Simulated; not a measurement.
**Co: response to strain**

Aim: deform Co (equal xy, yz and zx engineering shear strains of +3 %) and compute stress, forces and field gradients with PAW.

Method: DFT PBEsol, scalar-relativistic.

6 further runs of the same task are left out: 6 that didn't finish.

## 1. The structure to begin with

Symmetry: P6_3/mmc, No. 194, hexagonal system. Conventional cell: a = 2.519 Å, b = 2.519 Å, c = 4.091 Å, α = 90.00°, β = 90.00°, γ = 120.00°. Co (site symmetry -6m2) has 12 Co at 2.51 to 2.52 Å as nearest neighbours.

Structure file:

```cif
data_structure
_symmetry_space_group_name_H-M 'P6_3/mmc'
_symmetry_Int_Tables_number 194
_cell_length_a 2.5190
_cell_length_b 2.5190
_cell_length_c 4.0910
_cell_angle_alpha 90.000
_cell_angle_beta 90.000
_cell_angle_gamma 120.000
_cell_volume 22.48
loop_
_atom_site_label
_atom_site_type_symbol
_atom_site_symmetry_multiplicity
_atom_site_Wyckoff_symbol
_atom_site_fract_x
_atom_site_fract_y
_atom_site_fract_z
_atom_site_occupancy
Co1 Co 2 c 0.33333 0.66667 0.25000 1
```

The file gives the conventional cell by its symmetry; the runs use the cell typed in the input.

Atoms are numbered in the order of the input: Co1, Co2.

## 2. After the deformation

Space group P6_3/mmc before, P-1 after.

## 3. PAW on the default files

Contents of input.yaml:

```yaml
crystal:
  lattice:
    - [2.5190008694, 0.037785013, 0.037785013]
    - [-1.2267776535, 2.1626262386, 0.0138302747]
    - [0.061365, 0.061365, 4.091]
  atoms:
    - { symbol: Co, position: [0.3333333333, 0.6666666667, 0.25], spin: 2.0 }
    - { symbol: Co, position: [0.6666666667, 0.3333333333, 0.75], spin: 2.0 }
magnetization:
  spin_polarized: true
kpoints:
  mp_grid: { grid: [19, 19, 10] }
scf:
  occupations: { method: fermi_dirac, width: 0.05 }
hamiltonian:
  xc: pbesol
  pseudopotentials: { kind: paw }
output:
  forces: true
  stress: true
  eigenvalues: true
  efg: { contact_densities: true }
```

The run is started by

```console
dft run input.yaml --threads 1 --pin off --max-ram 3072MiB --backend cpu --events-out ev --progress --plain --runs-dir out
```

The program printed:

```text
Engine: dft
Pseudopotentials: kind: paw
Pseudopotential: Co, paw, valence charge 17, recommended cutoff 420 eV (normal)
Functional definition: PBEsol
  exchange = pbesol_x
  correlation = pbesol_c
Crystal: 2 atoms, lattice volume = 22.466 Å³
Basis set: ecut = 420 eV, 429 PW (Γ), exchange–correlation on 36×36×60 points (8 copies of the dense FFT grid, shifted against one another)
Bands: 23, of which v1, the nominal top of the filled ones, is band 17 counted from 1 (16 counted from 0)
Symmetry: 2 space group operations
Space group: P-1 (ITA 2), of the structure as read, at distance tolerance 2.8e-5 Å
Magnetic group: BNS 2.4 (UNI 4), of the structure as read, at distance tolerance 2.8e-5 Å
k-points: 1806 of 3610
Non-local potential: Co, projectors of the file, l = 0: 3, l = 1: 2, l = 2: 3, l = 3: 1
PAW form: soft (Blöchl's): semilocal exchange-correlation on the pseudo side does not see the compensation charge
PAW frozen core: Co, regenerated for the run's functional, and the local potential with it (the file was generated under x = pbe(κ = 0.804, μ = 0.2195149727645171), c = pbe(β = 0.06672455060314922))
PAW one-centre angular grid: Co, 590 points (default); XC on 64 Gauss nodes
Initial density: superposition of atomic densities (chi_scale 0.1, normalization cell)
Starting moments: Σ|m| = 4 μB on 2 of 2 sites
Initial wavefunctions: pseudopotential atomic-orbital guess
Functional: x = pbesol(κ = 0.804, μ = 0.12345679012345678), c = pbesol(β = 0.046)
SCF iter   1: F=—  HF=-10185.573995 eV  |F-HF|=—  |Δ(HF+E_count)|=         —  Δρ=8.56e-2 (↑6.22e-2 ↓8.56e-2)  dr2=2.74e0  dr2_m=5.66e-2  M=3.503 μB ∫|m|=3.649 μB  β_m=0.30  ethr=3.10e-3  ⟨swp⟩=5.5  Hψ=311949  notcnv=0
Mixer restart at iter 1: flushing history
preconditioner: auto → none  [metal: Δε(μ)=0.000 eV  Ē_g=8.856 eV  σ=0.050 eV  W_gap=0.00  n_scr=8 (ndim 8)  ℏωp=33.2 eV  f_vac=0.000  D(μ)=1.73/eV (n_scr^D=22)  sad-step TF]
SCF iter   2: F=—  HF=-10184.662853 eV  |F-HF|=—  |Δ(HF+E_count)|=   9.11e-1  Δρ=3.14e-2 (↑1.08e-2 ↓3.14e-2)  dr2=1.92e-1  dr2_m=5.58e-2  M=3.509 μB ∫|m|=3.699 μB  β_m=0.35  ethr=3.10e-3  ⟨swp⟩=2.5  Hψ=156987  notcnv=0  defer=1888
SCF iter   3: F=—  HF=-10185.131656 eV  |F-HF|=—  |Δ(HF+E_count)|=   4.69e-1  Δρ=1.57e-2 (↑1.57e-2 ↓7.32e-3)  dr2=1.80e-2  dr2_m=1.81e-2  M=3.446 μB ∫|m|=3.678 μB  β_m=0.52  ethr=5.65e-4  ⟨swp⟩=2.2  Hψ=114258  notcnv=0  defer=1888
SCF iter   4: F=—  HF=-10185.659258 eV  |F-HF|=—  |Δ(HF+E_count)|=   5.28e-1  Δρ=1.37e-2 (↑1.37e-2 ↓1.08e-2)  dr2=6.86e-2  dr2_m=3.11e-3  M=3.373 μB ∫|m|=3.642 μB  β_m=0.52  ethr=5.29e-5  ⟨swp⟩=2.5  Hψ=152543  notcnv=0  defer=1888
SCF iter   5: F=—  HF=-10185.855100 eV  |F-HF|=—  |Δ(HF+E_count)|=   1.96e-1  Δρ=3.41e-3 (↑3.41e-3 ↓2.66e-3)  dr2=4.51e-3  dr2_m=4.30e-4  M=3.321 μB ∫|m|=3.615 μB  β_m=0.76  ethr=5.29e-5  ⟨swp⟩=2.0  Hψ=168540  notcnv=0  defer=1745
SCF iter   6: F=—  HF=-10185.880574 eV  |F-HF|=—  |Δ(HF+E_count)|=   2.55e-2  Δρ=4.66e-4 (↑4.66e-4 ↓4.37e-4)  dr2=3.31e-5  dr2_m=3.36e-5  M=3.296 μB ∫|m|=3.604 μB  β_m=0.88  ethr=1.33e-5  ⟨swp⟩=2.4  Hψ=168070  notcnv=0  defer=1393
SCF iter   7: F=—  HF=-10185.881380 eV  |F-HF|=—  |Δ(HF+E_count)|=   8.06e-4  Δρ=2.22e-4 (↑2.22e-4 ↓1.77e-4)  dr2=6.36e-5  dr2_m=3.52e-6  M=3.291 μB ∫|m|=3.602 μB  β_m=0.71  ethr=9.72e-8  ⟨swp⟩=2.1  Hψ=149026  notcnv=0  defer=1332
SCF iter   8: F=—  HF=-10185.881371 eV  |F-HF|=—  |Δ(HF+E_count)|=   9.05e-6  Δρ=9.62e-5 (↑9.40e-5 ↓9.62e-5)  dr2=2.29e-6  dr2_m=1.69e-6  M=3.290 μB ∫|m|=3.602 μB  β_m=0.76  ethr=9.72e-8  ⟨swp⟩=2.0  Hψ=114060  notcnv=0  defer=1332
SCF iter   9: F=—  HF=-10185.881371 eV  |F-HF|=—  |Δ(HF+E_count)|=   7.06e-7  Δρ=1.79e-5 (↑6.74e-6 ↓1.79e-5)  dr2=6.55e-8  dr2_m=2.03e-8  M=3.290 μB ∫|m|=3.602 μB  β_m=0.77  ethr=6.73e-9  ⟨swp⟩=2.0  Hψ=108760  notcnv=0  defer=1332
SCF iter  10: F=-10185.881371 eV  HF=-10185.881371 eV  |F-HF|=3.25e-9  |Δ(HF+E_count)|=   1.12e-8  Δρ=4.90e-6 (↑1.69e-6 ↓4.90e-6)  dr2=4.14e-9  dr2_m=7.69e-10  M=3.290 μB ∫|m|=3.602 μB  ethr=1.93e-10  ⟨swp⟩=3.7  Hψ=288884  notcnv=0
SCF 1 converged in 10 iterations: F = -10185.881371 eV  dr2 = 4.14e-9
SCF converged after 10 iterations
Magnetization: 3.2899 μB (18.6449 up, 15.3551 down)
Absolute magnetization: 3.6026 μB (∫|ρ↑−ρ↓|, with the PAW one-centre terms)
Spin contamination: 0.0551 ħ² per cell (⟨S²⟩ above its minimum at these occupations)
Per-site moments (μB) at R_I (Å): [(1.7179404009815502, 1.0197796097077647), (1.7179404009815509, 1.0197796097077647)]
Free energy (F): -10185.881371 eV
Harris-Foulkes:  -10185.881371 eV  (|F-HF|=3.25e-9)
Internal energy: -10185.865855 eV  (E = F + TS)
E sigma→0 (E₀):  -10185.873613 eV
Entropy (-TS):   -0.015515 eV (-7.758 meV/atom)
Fermi energy:    17.758835 eV
--- Per-component energies (eV) ---
  E_band       = -515.296257
  E_kinetic    = 905.047675
  E_local      = -5764.189006  (includes V_loc(G=0)·N_el)
  E_nonlocal   = 911.514018
  E_hartree    = 2406.484713
  E_xc         = -314.501579
  E_vxc        = -407.684787  (∫ρ·V_xc dr)
  E_paw        = -2964.710804  (= ΣΔE_a)
  E_vpaw       = -972.947635  (= ΣTr[D̂ρ^β])
  E_aug_tail   = 0.000114  (compensation charges beyond the density's cutoff)
  E_ewald      = -5365.887825
  E_core_change = 0.376838  (= ΣΔE_core)
  E_smearing   = -0.015515  (= −TS)
  E_closure    = 0.000000  (closes the sum)
  Σ components = -10185.881371   (vs F -10185.881371, Δ=0.00e0)
--- Forces (eV/Å), atoms counted from 1 ---
  atom   1  Co    -0.04274724     0.00219339     0.01119735
  atom   2  Co     0.04274724    -0.00219339    -0.01119735
  max |Σ_I F_I| component: 0.00e0 eV/Å
--- Stress (GPa, compression-positive) ---
      -15.416005      -2.995824      -2.514889
       -2.995824     -15.234634      -2.502317
       -2.514889      -2.502318     -16.447286
  P = ⅓ Tr σ = -15.6993 GPa (-156.993 kbar)
--- PAW observables at the nuclei: V_zz in 10²¹ V/m², potentials from the cell's mean, atoms counted from 1 ---
  atom   1  Co V_zz =    +0.849721   η = 0.4379   by run symmetry: allowed
            electrostatic potential = -3391.755129 V   contact ρ = 114444.119199 e/Å³   contact ρ_s (e/Å³): all electrons -3.491195, valence +1.146511
  atom   2  Co V_zz =    +0.849721   η = 0.4379   by run symmetry: allowed
            electrostatic potential = -3391.755129 V   contact ρ = 114444.119199 e/Å³   contact ρ_s (e/Å³): all electrons -3.491195, valence +1.146511
--- Band table (eV; the first three rows and the last of 3612) ---
  k-point 0 ↑: bands = ["-77.9990", "-77.9498", "-41.5188", "-41.2734", "-41.2612", "-41.2502", "-41.2078", "-41.1946", "8.8734", "12.7006", "15.0680", "15.1386", "15.3347", "15.3718", "15.6046", "15.8330", "15.8807", "16.8524", "16.9134", "17.4983", "23.6733", "39.0982", "41.0075"]
  k-point 1 ↑: bands = ["-77.9979", "-77.9510", "-41.5118", "-41.2725", "-41.2645", "-41.2491", "-41.2088", "-41.1995", "8.9716", "12.6758", "15.0229", "15.1396", "15.3008", "15.3516", "15.5829", "15.8812", "15.9402", "16.8458", "16.9100", "17.1012", "24.2723", "39.0746", "41.0510"]
  k-point 2 ↑: bands = ["-77.9944", "-77.9545", "-41.4914", "-41.2770", "-41.2685", "-41.2461", "-41.2120", "-41.2116", "9.2619", "12.5705", "14.9461", "15.1090", "15.2419", "15.2886", "15.5176", "16.0095", "16.0828", "16.2559", "16.8353", "16.8937", "25.7377", "38.8039", "39.6900"]
  k-point 1805 ↓: bands = ["-75.8775", "-75.8595", "-39.4568", "-39.4121", "-39.3582", "-39.2896", "-39.2573", "-39.2209", "13.7166", "14.4329", "14.8088", "15.6174", "16.7397", "16.9412", "17.1644", "18.8280", "18.9422", "19.0205", "19.7709", "22.2803", "25.7810", "28.5171", "31.4028"]
```

Wall time 2.6 min (1 thread of Arm Neoverse V1, shared host); peak memory 1.6 GiB.

Result: pressure -15.70 GPa; no gap; largest force 0.044 eV/Å; spin moments Co1 1.72 μB; Vzz Co1 0.85 (η = 0.44) (10²¹ V/m²).

## 4. Stress and forces compared

Stress (GPa, compression positive):

```csv
method,xx,yy,zz,yz,xz,xy
PAW,-15.42,-15.23,-16.45,-2.50,-2.51,-3.00
```

Forces (eV/Å):

```csv
atom,PAW x,PAW y,PAW z
Co1,-0.043,0.002,0.011
Co2,0.043,-0.002,-0.011
```

| method | pressure (GPa) | largest force (eV/Å) | moment Co1 (μB) | Vzz Co1 (10²¹ V/m²) | SCF cycles, all passes | time |
| --- | --- | --- | --- | --- | --- | --- |
| PAW | -15.70 | 0.044 | 1.72 | 0.85 | 10 | 2.6 min |

## 5. Results

```
                                quantity           value
                                pressure  PAW -15.70 GPa
largest shear or deviatoric stress (PAW)        3.00 GPa
```

What this shows: The largest part of the stress beyond the pressure is 3.00 GPa in size, in the yx component; the atoms are carried along and not relaxed. No run of the undeformed cell stands beside it, so the pressure holds what the given cell had before the change. Other magnetic orders may lie lower; this is the state that the run reached.
